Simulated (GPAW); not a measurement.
# HfTaNO3 (Pmm2) in GPAW: equation of state with LDA

Aim: the equation of state of HfTaNO3 with LDA.

Program: GPAW 26.7.0. These are calculated values, not measurements. Logs are shortened: lines on timing, memory, paths and dates and some standing lists are left out, and cuts for length are marked. The log counts tension as positive stress, the text compression.

### 1 The crystal as given

It takes space group Pmm2 (No. 25, orthorhombic). Conventional cell: a = 3.523 Å, b = 3.590 Å, c = 5.294 Å, α = 90.00°, β = 90.00°, γ = 90.00°. Ta (site symmetry mm2) is surrounded by 2 N at 2.00 Å and 2 O at 2.02 Å. Hf (site symmetry mm2) has 4 O at 2.03 to 2.06 Å as nearest neighbours. O (site symmetry mm2) is surrounded by 2 Hf at 2.03 Å. O (site symmetry mm2) has 2 Hf at 2.06 Å as nearest neighbours. O (site symmetry mm2) is surrounded by 2 Ta at 2.02 Å. N (site symmetry mm2) has 2 Ta at 2.00 Å as nearest neighbours.

The cell comes from a database or a generator and needn't be the stable form of this composition.

### 2 Equation of state, LDA

Input file run.py:

```python
from ase import Atoms
from ase.eos import EquationOfState
from ase.io import Trajectory
from ase.units import GPa
from gpaw import GPAW, PW

atoms = Atoms(['Ta', 'Hf', 'O', 'O', 'O', 'N'],
              cell=[[3.523455, 0.0, 0.0],
                    [0.0, 3.589589, 0.0],
                    [0.0, 0.0, 5.294251]],
              scaled_positions=[[0.5, 0.5, 0.760672],
                                [0.0, 0.0, 0.238067],
                                [0.0, 0.5, 0.059211],
                                [0.5, 0.0, 0.438362],
                                [0.0, 0.5, 0.57461],
                                [0.5, 0.0, 0.929078]],
              pbc=True)

traj = Trajectory('eos.traj', 'w')
volumes, energies = [], []
for x in [0.94, 0.96, 0.98, 1.0, 1.02, 1.04, 1.06]:
    a = atoms.copy()
    a.set_cell(atoms.cell * x**(1 / 3), scale_atoms=True)
    calc = GPAW(mode=PW(800),
                xc='LDA',
                kpts={'size': (5, 5, 4), 'gamma': True},
                occupations={'name': 'fermi-dirac', 'width': 0.05},
                nbands=43,
                convergence={'density': 1e-05, 'energy': 1e-05},
                maxiter=150,
                txt=f'eos-{x:.2f}.txt')
    a.calc = calc
    energies.append(a.get_potential_energy(force_consistent=True))
    volumes.append(a.get_volume())
    p = -a.get_stress()[:3].mean() / GPa
    calc.write(f'eos-{x:.2f}.gpw')
    traj.write(a)
    print(f'{x:.2f} {volumes[-1]:10.4f} A^3 {energies[-1]:14.6f} eV {p:9.3f} GPa', flush=True)

v0, e0, B = EquationOfState(volumes, energies, eos='birchmurnaghan').fit()
print(f'V0 = {v0:.4f} A^3, E0 = {e0:.6f} eV, B0 = {B / GPa:.2f} GPa')
```

Potentials or basis: the program's PAW data sets (release 1.2.1) made for this functional, pw.

Started as:

```bash
$ OMP_NUM_THREADS=1 python run.py
```

The log of the run:

```text
__  _  _
 | _ |_)|_||  |
 |__||  | ||/\| - 26.7.0

Input parameters:
  mode=PW(ecut=800.0),
  convergence={'density': 1e-05, 'energy': 1e-05},
  kpts=MonkhorstPack(size=(5, 5, 4), gamma=True),
  maxiter=150,
  nbands=43,
  occupations=Occupations(name='fermi-dirac', width=0.05),
  xc=XC(name='LDA')

Diagonalizing LCAO Hamiltonian
Converting LCAO to pw mode
   .-------.
  /|       |
 * | NTa   |
 | |       |
 |O|       |
 | | O     |
 | .-------.
 Hf       /
 *-------*

Atoms  # Å, Bohr magnetons
|   | symbol |        x |        y |        z |    initial magnetic moments |
|---|--------|----------|----------|----------|-----------------------------|
| 0 |     Ta | 1.725764 | 1.758156 | 3.944978 | ( 0.0000,  0.0000,  0.0000) |
| 1 |     Hf | 0.000000 | 0.000000 | 1.234657 | ( 0.0000,  0.0000,  0.0000) |
| 2 |      O | 0.000000 | 1.758156 | 0.307079 | ( 0.0000,  0.0000,  0.0000) |
| 3 |      O | 1.725764 | 0.000000 | 2.273422 | ( 0.0000,  0.0000,  0.0000) |
| 4 |      O | 0.000000 | 1.758156 | 2.980028 | ( 0.0000,  0.0000,  0.0000) |
| 5 |      N | 1.725764 | 0.000000 | 4.818361 | ( 0.0000,  0.0000,  0.0000) |

Unit cell  # Å
| periodic |        x |        y |        z |  lengths |    angles |
|----------|----------|----------|----------|----------|-----------|
|      yes | 3.451528 | 0.000000 | 0.000000 | 3.451528 | 90.000000 |
|      yes | 0.000000 | 3.516312 | 0.000000 | 3.516312 | 90.000000 |
|      yes | 0.000000 | 0.000000 | 5.186175 | 5.186175 | 90.000000 |

Number of symmetries: 4
Symmetry operations  # r_c * U_cc + t_c -> r_c
|   | kind |            matrix            |
|---|------|------------------------------|
| 0 |  E   |  1, 0, 0,  0, 1, 0,  0, 0, 1 |
| 1 |  σ   |  1, 0, 0,  0,-1, 0,  0, 0, 1 |
| 2 |  σ   | -1, 0, 0,  0, 1, 0,  0, 0, 1 |
| 3 |  C2  | -1, 0, 0,  0,-1, 0,  0, 0, 1 |

BZ-sampling:
  Number of BZ points: 100
  Number of IBZ points: 27

  Monkhorst-Pack size: [5, 5, 4]
  Monkhorst-Pack shift: [0.0, 0.0, 0.125]

K-points  # in reciprocal-cell coordinates
|     |                                coordinates |     weight |
|-----|--------------------------------------------|------------|
|   0 | (  0.00000000,   0.00000000,   0.00000000) | 0.01000000 |
|   1 | (  0.00000000,   0.00000000,   0.25000000) | 0.02000000 |
|   2 | (  0.00000000,   0.00000000,   0.50000000) | 0.01000000 |
|   3 | (  0.00000000,   0.20000000,   0.00000000) | 0.02000000 |
|   4 | (  0.00000000,   0.20000000,   0.25000000) | 0.04000000 |
|   5 | (  0.00000000,   0.20000000,   0.50000000) | 0.02000000 |
|   6 | (  0.00000000,   0.40000000,   0.00000000) | 0.02000000 |
|   7 | (  0.00000000,   0.40000000,   0.25000000) | 0.04000000 |
|   8 | (  0.00000000,   0.40000000,   0.50000000) | 0.02000000 |
|   9 | (  0.20000000,   0.00000000,   0.00000000) | 0.02000000 |
| ... |                                            |            |
|  26 | (  0.40000000,   0.40000000,   0.50000000) | 0.04000000 |

Plane wave coefficients: 3252
Cutoff: 800.0 eV

Spin-components: 1 (collinear spins)
Bands:           43
Projectors:      32
Spin-degeneracy: 2
Datatype:        complex128

Parallelization:
  kpt:    1
  domain: 1
  band:   1

Density:
  Valence electrons: 48.0
  Components: 1
  Grid points: [24 24 35]
  Charge: 0.0  # |e|

Potential:
  Grid points: [24 24 35]

species:
  Ta:
    name:    Tantalum
    Z:       73.0
    valence: 13
    core:    60
    charge:  0.0  # [|e|]
    compensation charges:
      type: gauss
      rc: 0.42  # [Å]
      lmax: 2
    cutoffs:
      filter: 2.36  # [Å]
      core: 3.45  # [Å]
    projectors
    | kind |    occ | energy [eV] | rcut [Å] |
    |------|--------|-------------|----------|
    |   5s |  2.000 |     -72.979 |    1.365 |
    |   6s |  2.000 |      -5.599 |    1.365 |
    |   5p |  6.000 |     -39.590 |    1.349 |
    |   6p |  0.000 |      -1.483 |    1.349 |
    |   5d |  3.000 |      -3.794 |    1.307 |
    |    d |        |      23.417 |    1.307 |

    Using partial waves for Ta as LCAO basis

  Hf:
    name:    Hafnium
    Z:       72.0
    valence: 12
    core:    60
    charge:  0.0  # [|e|]
    compensation charges:
      type: gauss
      rc: 0.41  # [Å]
      lmax: 2
    cutoffs:
      filter: 2.36  # [Å]
      core: 4.02  # [Å]
    projectors
    | kind |    occ | energy [eV] | rcut [Å] |
    |------|--------|-------------|----------|
    |   5s |  2.000 |     -66.988 |    1.397 |
    |   6s |  2.000 |      -5.250 |    1.397 |
    |   5p |  6.000 |     -35.740 |    1.307 |
    |   6p |  0.000 |      -1.470 |    1.307 |
    |   5d |  2.000 |      -2.880 |    1.334 |
    |    d |        |      24.331 |    1.334 |

    Using partial waves for Hf as LCAO basis

  O:
    name:    Oxygen
    Z:       8.0
    valence: 6
    core:    2
    charge:  0.0  # [|e|]
    compensation charges:
      type: gauss
      rc: 0.21  # [Å]
      lmax: 2
    cutoffs:
      filter: 1.17  # [Å]
      core: 0.83  # [Å]
    projectors
    | kind |    occ | energy [eV] | rcut [Å] |
    |------|--------|-------------|----------|
    |   2s |  2.000 |     -23.752 |    0.688 |
    |   2p |  4.000 |      -9.195 |    0.598 |
    |    s |        |       3.459 |    0.688 |
    |    p |        |      18.016 |    0.598 |
    |    d |        |       0.000 |    0.619 |

    Using partial waves for O as LCAO basis

  N:
    name:    Nitrogen
    Z:       7.0
    valence: 5
    core:    2
    charge:  0.0  # [|e|]
    compensation charges:
      type: gauss
      rc: 0.18  # [Å]
      lmax: 2
    cutoffs:
      filter: 1.11  # [Å]
      core: 0.96  # [Å]
    projectors
    | kind |    occ | energy [eV] | rcut [Å] |
    |------|--------|-------------|----------|
    |   2s |  2.000 |     -18.420 |    0.603 |
    |   2p |  3.000 |      -7.237 |    0.529 |
    |    s |        |       8.791 |    0.603 |
    |    p |        |      19.974 |    0.529 |
    |    d |        |       0.000 |    0.577 |

    Using partial waves for N as LCAO basis

Reference energy: -841118.246719  # eV

eigensolver:
  PPCG
  Converge bands: occupied
  niter=2

density mixing:
  MSR1-Mixer
  Pratt-step length: 0.05
  Maximum mixing coefficient: 0.75
  Old densities: 10
  SVD Regularization: 0.005
  Good broyden scale: 1.0
  Trust region scale: 1.0
  Backstep threshold: 4.0
  History deletion threshold: 6.0
  Fourier metric: weight=20.0, sigma=0.015

occupation numbers:
  Fermi-Dirac:
    width: 0.0500  # eV

poisson solver:
  ecut: 6400.0  # eV

xc functional:
  name: None

convergence criteria:
- Maximum integral of absolute [dens]ity change: 1e-05 electrons / valence electron
- Maximum [total energy] change in last 3 cyles: 1e-05 eV / valence electron
- Maximum integral of absolute [eigenst]ate change: 4e-08 eV^2 / valence electron
maximum number of iterations: 150

SCF iterations
|iter     | |      energy | eigst |  dens |
|---------|-|-------------|-------|-------|
|iter:   1| |  -71.551711 | +0.21 |       |
|iter:   2| |  -69.009082 | -1.75 | -0.78 |
|iter:   3| |  -62.711733 | -0.81 | -0.84 |
|iter:   4| |  -62.616547 | -2.36 | -1.50 |
|iter:   5| |  -62.595907 | -2.73 | -1.72 |
|iter:   6| |  -62.581713 | -3.24 | -2.04 |
|iter:   7| |  -62.580689 | -4.50 | -2.76 |
|iter:   8| |  -62.580678 | -5.40 | -3.14 |
|iter:   9| |  -62.580671c| -6.15 | -3.55 |
|iter:  10| |  -62.580669c| -7.05 | -4.02 |
|iter:  11| |  -62.580669c| -8.10c| -4.46 |
|iter:  12| |  -62.580669c| -8.46c| -5.21c|

Converged in 12 steps
Energy contributions relative to reference atoms: (reference = -841118.246719)

Energy contributions:
  Kinetic:          61.572187
  Coulomb:         -66.340121
  Zero:              0.416336
  External:          0.000000
  Xc:              -58.229070
  Entropy:          -0.000000
  Spinorbit:         0.000000
  ----------------------------
  Free energy:     -62.580669
  Extrapolated:    -62.580669

dipole moment: (-31.872216, -31.362845, -1.290372)  # |e|*Ang

Fermi level: 10.259
Eigenvalues  # (at kpt = [0.000, 0.000, 0.000])
| band index |      eig [eV] | occ [0-2] |
|------------|---------------|-----------|
|          0 |       -58.893 |     2.000 |
|        ... |               |           |
|         16 |         5.081 |     2.000 |
|         17 |         5.270 |     2.000 |
|         18 |         5.971 |     2.000 |
|         19 |         6.329 |     2.000 |
|         20 |         7.156 |     2.000 |
|         21 |         7.696 |     2.000 |
[... 8 lines left out ...]
|         30 |        16.282 |     0.000 |
|         31 |        16.708 |     0.000 |
|        ... |               |           |
|         42 |        26.391 |     0.000 |

Gap: 1.930 eV
Transition (v -> c):
  (s=0, k=2, n=23, [0.00, 0.00, 0.50]) -> (s=0, k=0, n=24, [0.00, 0.00, 0.00])
Direct/indirect transitions are different
Direct gap: 2.065 eV
Transition at: (s=0, k=2, n=23, [0.00, 0.00, 0.50])

Stress tensor  # eV/Ang^3
|         x |         y |         z |
|-----------|-----------|-----------|
| -0.015926 |  0.000000 |  0.000000 |
|  0.000000 | -0.019608 |  0.000000 |
|  0.000000 |  0.000000 | -0.002013 |

# Writing to eos-0.94.gpw (mode='')
```

eos-0.96.txt:

```text
SCF iterations
|iter     | |      energy | eigst |  dens |
|---------|-|-------------|-------|-------|
|iter:   1| |  -71.542708 | +0.21 |       |
|iter:   2| |  -68.977613 | -1.75 | -0.78 |
|iter:   3| |  -62.710570 | -0.82 | -0.84 |
|iter:   4| |  -62.612031 | -2.35 | -1.49 |
|iter:   5| |  -62.589761 | -2.72 | -1.71 |
|iter:   6| |  -62.575256 | -3.22 | -2.03 |
[... 51 lines left out ...]
  (s=0, k=2, n=23, [0.00, 0.00, 0.50]) -> (s=0, k=0, n=24, [0.00, 0.00, 0.00])
Direct/indirect transitions are different
Direct gap: 2.011 eV
Transition at: (s=0, k=2, n=23, [0.00, 0.00, 0.50])

Stress tensor  # eV/Ang^3
|        x |        y |        z |
|----------|----------|----------|
| 0.024995 | 0.000000 | 0.000000 |
| 0.000000 | 0.021680 | 0.000000 |
| 0.000000 | 0.000000 | 0.030970 |

# Writing to eos-0.96.gpw (mode='')
```

It took 11 min on 1 thread of Arm Neoverse V1, shared host; peak memory 0.55 GiB.

Results:

```
Equilibrium volume                        : 10.57 Å³/atom
Bulk modulus at fixed shape and positions : 296 GPa
Pressure derivative of the bulk modulus   : 4.2
```

Energy against volume, from the lowest point:
```csv
volume (Å³/atom),energy (meV/atom)
10.490,0.00
10.714,1.11
10.937,10.27
11.160,26.75
11.383,49.74
11.606,78.55
11.830,112.59
```

Caveat: the cell was scaled at fixed shape and fractional positions, which overstates the stiffness of a crystal with free parameters, most of all of layers and chains. The run has no spin-orbit coupling, so splittings on Hf, Ta are missing.
